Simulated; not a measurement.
## CrAuS2: the effect of functional

Crystal: CrAuS2.

```
Au Cr S
1.0
     1.73448    1.00140    6.96293
    -1.73448    1.00140    6.96293
     0.00000   -2.00280    6.96293
Au Cr S
1 1 2
Direct
  0.00000 0.00000 0.00000
  0.50000 0.50000 0.50000
  0.10768 0.10768 0.10768
  0.89232 0.89232 0.89232
```

The cell comes from a database or a generator and needn't be the stable form of this composition.

The cell isn't the ideal one: volume scaled by 0.94.

Alike in all runs:

| Property | Result |
| --- | --- |
| Program | unnamed code |
| Task | single point |
| Potentials or basis | all-electron LAPW, scalar-relativistic |
| Basis error allowed | 0.002 eV/atom |
| k mesh | 9 × 9 × 9 |
| Occupations | fermi-dirac, width 0.05 eV |
| Spin | collinear spin, ferromagnetic start |
| Starting moments | [0.0, 3.0, 0.0, 0.0] μB |

```csv
functional,cutoff,gap on the mesh (eV),pressure (GPa),moment (μB),largest force (eV/Å)
LDA,306 eV (chosen from the basis error),0.16,-0.9,2.99,0.36
PBEsol,305 eV (chosen from the basis error),?,?,?,?
r2SCAN,305 eV (chosen from the basis error),1.04,7.0,3.00,0.03
```

What does the run with functional PBEsol give?

gap on the mesh 0.36 eV; pressure 2.5 GPa; moment 3.00 μB; largest force 0.31 eV/Å.

Caveats: spin-orbit coupling is left out, which moves the levels of the heavy elements; an odd mesh through Γ misses points on the zone boundary, where band edges often lie; a cell with one magnetic atom can't hold antiferromagnetic order, which such compounds often take.

Wall times with 4 atoms in the input: PBEsol single point, 74 s; LDA single point, 76 s; r2SCAN single point, 1.7 min. They ran on 4 threads of Intel Xeon at 2.7 GHz. Launch command: `dft run input.yaml --threads 4 --pin off --max-ram 12288MiB --backend cpu --events-out ev --progress --plain --runs-dir out`. This isn't a like-for-like benchmark. The hosts were shared, and the program was a development build.
